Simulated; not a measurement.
# C2H7BSe: a spread of methods and bases, part 2 of 2

Gaussian basis; the settings change from run to run.

## Step 6: B2PLYP/def2-SVPD

Options: charge +1, multiplicity 2, atoms shaken by 0.15 Å.

Contents of in.yaml:

```yaml
crystal:
  periodic: [false, false, false]
  atoms:
    - {symbol: C, position_ang: [-0.071538, 1.164527, -0.580516]}
    - {symbol: B, position_ang: [0.271713, 0.285872, 0.111980]}
    - {symbol: C, position_ang: [-0.470580, -0.518606, 0.958696]}
    - {symbol: Se, position_ang: [-0.596731, -1.745726, -0.305879]}
    - {symbol: H, position_ang: [-1.153022, 1.263302, -0.933576]}
    - {symbol: H, position_ang: [0.550384, 2.384699, -0.099553]}
    - {symbol: H, position_ang: [0.427896, 1.416584, -1.765510]}
    - {symbol: H, position_ang: [1.838168, -0.261566, -0.119810]}
    - {symbol: H, position_ang: [-1.358939, -0.208424, 1.486698]}
    - {symbol: H, position_ang: [0.322192, -1.352367, 2.031073]}
    - {symbol: H, position_ang: [0.554501, -2.695048, -0.294390]}
basis:
  gaussian: {orbitals: def2-SVPD}
total_charge: 1
magnetization: {spin_polarized: true, initial_magnetization: 1}
hamiltonian: {xc: {name: B2PLYP}}
```

Command:

```console
> dft run in.yaml --threads 4 --pin off --events-out ev --progress --plain --max-ram 10444MiB
```

The program printed, shortened:

```text
Functional definition: B2PLYP
  name "B2PLYP"
  cite "Grimme, J. Chem. Phys. 124, 034108 (2006) doi:10.1063/1.2148954"
  cite "Becke, Phys. Rev. A 38, 3098 (1988) doi:10.1103/PhysRevA.38.3098"
  cite "Lee, Yang & Parr, Phys. Rev. B 37, 785 (1988) doi:10.1103/PhysRevB.37.785"
[...]
1547 factors; integrals over basis functions are off by at most 1.1e-3 eV
[...]
mean field -68165.70492872 eV, -2505.0434517562 hartree, gradient 7.4e-6 eV, S^2 0.791139; 2 other end points of the search recorded, 0 dependent functions left out
12 core orbitals not correlated: weight in the atoms' cores, before any rotation towards them, 1.000 or more for the frozen orbitals, at most 0.000 for the correlated occupied ones
reference -68165.70512783 eV, -2505.0434590733 hartree; 17, 16 occupied and 128, 129 virtual orbitals, 1547 factors
second order -21.82526646 eV of doubles, -0.00000000 eV of singles
Total energy: -68171.59794977 eV, -2505.2600162855 hartree
```

It took 11 s on 4 threads of Arm Neoverse V2, shared host; peak memory 0.59 GiB.

⟨S²⟩ 0.791.

## Step 7: B2GP-PLYP/6-31G*

Contents of in.yaml:

```yaml
crystal:
  periodic: [false, false, false]
  atoms:
    - {symbol: C, position_ang: [-0.074986, 1.393071, -0.724510]}
    - {symbol: B, position_ang: [0.528292, 0.131969, -0.004537]}
    - {symbol: C, position_ang: [-0.254789, -0.641626, 1.090484]}
    - {symbol: Se, position_ang: [-0.708898, -1.815088, -0.454087]}
    - {symbol: H, position_ang: [-1.162915, 1.477868, -0.646334]}
    - {symbol: H, position_ang: [0.348209, 2.283289, -0.239608]}
    - {symbol: H, position_ang: [0.202758, 1.459366, -1.778684]}
    - {symbol: H, position_ang: [1.671569, -0.186866, -0.189312]}
    - {symbol: H, position_ang: [-1.203642, -0.246831, 1.450192]}
    - {symbol: H, position_ang: [0.242693, -1.242577, 1.845286]}
    - {symbol: H, position_ang: [0.477111, -2.669674, -0.328290]}
basis:
  gaussian: {orbitals: "6-31G*"}
hamiltonian: {xc: {name: B2GP-PLYP}}
output: {forces: true}
```

Launched as before.

The program printed, shortened:

```text
Functional definition: B2GP-PLYP
  name "B2GP-PLYP"
  cite "Karton, Tarnopolsky, Lamère, Schatz & Martin, J. Phys. Chem. A 112, 12868 (2008) doi:10.1021/jp801805p"
  cite "Becke, Phys. Rev. A 38, 3098 (1988) doi:10.1103/PhysRevA.38.3098"
  cite "Lee, Yang & Parr, Phys. Rev. B 37, 785 (1988) doi:10.1103/PhysRevB.37.785"
[...]
983 factors; integrals over basis functions are off by at most 6.2e-4 eV
[...]
mean field -68180.07123460 eV, -2505.5714037594 hartree, gradient 5.7e-6 eV, S^2 0.000000; 0 other end points of the search recorded, 0 dependent functions left out
12 core orbitals not correlated: weight in the atoms' cores, before any rotation towards them, 1.000 or more for the frozen orbitals, at most 0.000 for the correlated occupied ones
reference -68180.07133827 eV, -2505.5714075694 hartree; 17, 17 occupied and 65, 65 virtual orbitals, 983 factors
[...]
Atom 1 at     0.528292     0.131969    -0.004537 Å, force     0.271814     0.027076     0.055671 eV/Å
Atom 2 at    -0.254789    -0.641626     1.090484 Å, force    -0.002198     0.105485     0.203936 eV/Å
Atom 3 at    -0.708898    -1.815088    -0.454087 Å, force    -0.249443    -0.323415    -0.278938 eV/Å
Atom 4 at    -1.162915     1.477868    -0.646334 Å, force     0.015256    -0.005898    -0.014396 eV/Å
Atom 5 at     0.348209     2.283289    -0.239608 Å, force    -0.020293    -0.015711    -0.012726 eV/Å
Atom 6 at     0.202758     1.459366    -1.778684 Å, force    -0.019597    -0.016416     0.014488 eV/Å
Atom 7 at     1.671569    -0.186866    -0.189312 Å, force    -0.087997     0.046559     0.021680 eV/Å
Atom 8 at    -1.203642    -0.246831     1.450192 Å, force     0.046813     0.009509     0.020368 eV/Å
Atom 9 at     0.242693    -1.242577     1.845286 Å, force    -0.001257     0.036398     0.018207 eV/Å
Atom 10 at     0.477111    -2.669674    -0.328290 Å, force     0.064647    -0.059671     0.008439 eV/Å
Dipole moment:    -0.028936    -0.161671     0.197653 e Å
```

Run time: 3.2 s. Hardware: 4 threads of Arm Neoverse V2, shared host.

Largest force 0.495 eV/Å, dipole 1.23 D.

## Step 8: r2SCAN0/aug-pcseg-2

This run has charge +1, multiplicity 2, atoms shaken by 0.08 Å, D3(BJ) with three-body dispersion, high accuracy.

Contents of in.yaml:

```yaml
crystal:
  periodic: [false, false, false]
  atoms:
    - {symbol: C, position_ang: [-0.095855, 1.408076, -0.673114]}
    - {symbol: B, position_ang: [0.474453, -0.051261, -0.007255]}
    - {symbol: C, position_ang: [-0.210488, -0.798758, 1.056946]}
    - {symbol: Se, position_ang: [-0.694286, -1.615613, -0.465580]}
    - {symbol: H, position_ang: [-1.133733, 1.423815, -0.584505]}
    - {symbol: H, position_ang: [0.352894, 2.383553, -0.206708]}
    - {symbol: H, position_ang: [0.152605, 1.485640, -1.758119]}
    - {symbol: H, position_ang: [1.726835, -0.110673, -0.096046]}
    - {symbol: H, position_ang: [-1.179190, -0.330751, 1.470336]}
    - {symbol: H, position_ang: [0.342712, -1.228798, 1.793986]}
    - {symbol: H, position_ang: [0.565754, -2.714631, -0.401362]}
basis:
  gaussian: {orbitals: aug-pcseg-2}
total_charge: 1
magnetization: {spin_polarized: true, initial_magnetization: 1}
hamiltonian: {xc: {name: r2SCAN0}, dispersion: d3bjatm}
accuracy: high
output: {forces: true}
```

Same command.

The program printed, shortened:

```text
Functional definition: r2SCAN0
  name "r2SCAN0"
  cite "Bursch, Neugebauer, Ehlert & Grimme, J. Chem. Phys. 156, 134105 (2022) doi:10.1063/5.0086040"
  cite "Furness, Kaplan, Ning, Perdew & Sun, J. Phys. Chem. Lett. 11, 8208 (2020) doi:10.1021/acs.jpclett.0c02405"
  cite "Furness, Kaplan, Ning, Perdew & Sun, J. Phys. Chem. Lett. 11, 9248 (2020) doi:10.1021/acs.jpclett.0c03077"
  parent r2scan
[...]
5235 factors; integrals over basis functions are off by at most 4.5e-9 eV
[...]
mean field -68202.33814750 eV, -2506.3896977155 hartree, gradient 9.8e-8 eV, S^2 0.761297; 2 other end points of the search recorded, 0 dependent functions left out
[...]
reference -68202.33815151 eV, -2506.3896978627 hartree; 29, 28 occupied and 329, 330 virtual orbitals, 5235 factors
Total energy: -68202.41336527 eV, -2506.3924619175 hartree
[...]
Atom 1 at     0.474453    -0.051261    -0.007255 Å, force     2.684926     5.252607    -1.287098 eV/Å
Atom 2 at    -0.210488    -0.798758     1.056946 Å, force    -2.940835     1.196384     3.156803 eV/Å
Atom 3 at    -0.694286    -1.615613    -0.465580 Å, force     0.259119    -4.559524    -2.270508 eV/Å
Atom 4 at    -1.133733     1.423815    -0.584505 Å, force    -1.852494    -0.198982     0.194728 eV/Å
Atom 5 at     0.352894     2.383553    -0.206708 Å, force    -0.288608    -2.368528    -0.305272 eV/Å
Atom 6 at     0.152605     1.485640    -1.758119 Å, force    -0.299681     0.028106     0.873357 eV/Å
Atom 7 at     1.726835    -0.110673    -0.096046 Å, force    -1.094798     0.176742     0.394401 eV/Å
Atom 8 at    -1.179190    -0.330751     1.470336 Å, force     1.654097    -0.141358    -0.611655 eV/Å
Atom 9 at     0.342712    -1.228798     1.793986 Å, force     1.150600    -1.789159     1.746497 eV/Å
Atom 10 at     0.565754    -2.714631    -0.401362 Å, force    -2.029653     1.732505    -0.464412 eV/Å
Dipole moment:     0.118072     0.033317     0.205973 e Å
```

Wall time 2.4 min (4 threads of Arm Neoverse V2, shared host); peak memory 5 GiB.

Largest force 6.038 eV/Å, ⟨S²⟩ 0.761.

## Step 9: r2SCAN0/def2-SVPD

Set apart from the defaults: D3(BJ) with three-body dispersion.

Contents of in.yaml:

```yaml
crystal:
  periodic: [false, false, false]
  atoms:
    - {symbol: C, position_ang: [-0.074986, 1.393071, -0.724510]}
    - {symbol: B, position_ang: [0.528292, 0.131969, -0.004537]}
    - {symbol: C, position_ang: [-0.254789, -0.641626, 1.090484]}
    - {symbol: Se, position_ang: [-0.708898, -1.815088, -0.454087]}
    - {symbol: H, position_ang: [-1.162915, 1.477868, -0.646334]}
    - {symbol: H, position_ang: [0.348209, 2.283289, -0.239608]}
    - {symbol: H, position_ang: [0.202758, 1.459366, -1.778684]}
    - {symbol: H, position_ang: [1.671569, -0.186866, -0.189312]}
    - {symbol: H, position_ang: [-1.203642, -0.246831, 1.450192]}
    - {symbol: H, position_ang: [0.242693, -1.242577, 1.845286]}
    - {symbol: H, position_ang: [0.477111, -2.669674, -0.328290]}
basis:
  gaussian: {orbitals: def2-SVPD}
hamiltonian: {xc: {name: r2SCAN0}, dispersion: d3bjatm}
```

The command is unchanged.

The program printed, shortened:

```text
Functional definition: r2SCAN0
  name "r2SCAN0"
  cite "Bursch, Neugebauer, Ehlert & Grimme, J. Chem. Phys. 156, 134105 (2022) doi:10.1063/5.0086040"
  cite "Furness, Kaplan, Ning, Perdew & Sun, J. Phys. Chem. Lett. 11, 8208 (2020) doi:10.1021/acs.jpclett.0c02405"
  cite "Furness, Kaplan, Ning, Perdew & Sun, J. Phys. Chem. Lett. 11, 9248 (2020) doi:10.1021/acs.jpclett.0c03077"
  parent r2scan
[...]
1419 factors; their error is unknown
[...]
mean field -68201.82608183 eV, -2506.3708796493 hartree, gradient 3.6e-5 eV, S^2 0.000000; 0 other end points of the search recorded, 0 dependent functions left out
reference -68201.82609958 eV, -2506.3708803014 hartree; 29, 29 occupied and 128, 128 virtual orbitals, 1419 factors
Total energy: -68201.90130074 eV, -2506.3736438933 hartree
```

Run time: 3 s. Hardware: 4 threads of Arm Neoverse V2, shared host.

## Step 10: CAM-B3LYP/aug-cc-pVDZ

Options: density fitting with cc-pVTZ-jkfit, finite nuclei.

Changes to in.yaml since step 9:

```diff
@@ -15,3 +15,3 @@
 basis:
-  gaussian: {orbitals: def2-SVPD}
-hamiltonian: {xc: {name: r2SCAN0}, dispersion: d3bjatm}
+  gaussian: {orbitals: aug-cc-pVDZ, fitting: {mean_field: cc-pVTZ-jkfit}, nuclear_model: gaussian}
+hamiltonian: {xc: {name: CAM-B3LYP}}
```

Same command.

The program printed, shortened:

```text
Functional definition: CAM-B3LYP
  name "CAM-B3LYP"
  cite "Yanai, Tew & Handy, Chem. Phys. Lett. 393, 51 (2004) doi:10.1016/j.cplett.2004.06.011"
  cite "Iikura, Tsuneda, Yanai & Hirao, J. Chem. Phys. 115, 3540 (2001) doi:10.1063/1.1383587"
  cite "Becke, Phys. Rev. A 38, 3098 (1988) doi:10.1103/PhysRevA.38.3098"
  cite "Lee, Yang & Parr, Phys. Rev. B 37, 785 (1988) doi:10.1103/PhysRevB.37.785"
  cite "Vosko, Wilk & Nusair, Can. J. Phys. 58, 1200 (1980) doi:10.1139/p80-159"
[...]
  # Exact exchange under (alpha + beta erf(omega r))/r, Becke's under what is left of 1/r.
[...]
654 factors; integrals over basis functions are off by at most 1.5e-1 eV
654 factors; integrals over basis functions are off by at most 3.2e-3 eV
[...]
mean field -68214.68557359 eV, -2506.8434572549 hartree, gradient 6.7e-5 eV, S^2 0.000000; 0 other end points of the search recorded, 0 dependent functions left out
reference -68214.68575350 eV, -2506.8434638664 hartree; 29, 29 occupied and 139, 139 virtual orbitals, 654 factors
Total energy: -68214.68575350 eV, -2506.8434638664 hartree
```

Run time: 2.2 s. Hardware: 4 threads of Arm Neoverse V2, shared host.

## Step 11: All runs side by side

```tsv
level	charge	multiplicity	geometry	functions	energy (eV)	time
PBE0/def2-TZVPP	0	1	shaken	239	-68202.378	3.6 s
PBE-QIDH/cc-pVTZ	0	3	shaken	231	-68190.230	27 s
BLYP/def2-TZVPD	0	1	scaled	231	-68207.146	2.5 s
LC-wPBE/aug-cc-pVDZ	0	1	relaxed	168	-68202.811	2.8 s
B2PLYP/def2-SVPD	1	2	shaken	157	-68171.598	11 s
B2GP-PLYP/6-31G*	0	1	relaxed	94	-68186.927	3.2 s
r2SCAN0/aug-pcseg-2	1	2	shaken	358	-68202.413	2.4 min
r2SCAN0/def2-SVPD	0	1	relaxed	157	-68201.901	3 s
CAM-B3LYP/aug-cc-pVDZ	0	1	relaxed	168	-68214.686	2.2 s
```

## Step 12: Summary of results

The summary covers parts 1 to 2.

| quantity | value |
| --- | --- |
| runs | 9 |
| quickest | CAM-B3LYP/aug-cc-pVDZ, 2.2 s |
| slowest | r2SCAN0/aug-pcseg-2, 2.4 min |
| spread of total energies, same state and geometry | 27.8 eV |
| dipole, same state and geometry | 1.17 to 1.23 D |

Run time spans a factor of 64, from CAM-B3LYP/aug-cc-pVDZ to r2SCAN0/aug-pcseg-2. The jobs differ in tasks and options as well as level. The totals spread over 28 eV; they can't be compared across methods or bases. At the PBE0-D4/def2-TZVP geometry and in the same state, runs without warnings or point charges leave forces up to 0.49 eV/Å (B2GP-PLYP/6-31G*), against 5.8 eV/Å where the atoms were moved.
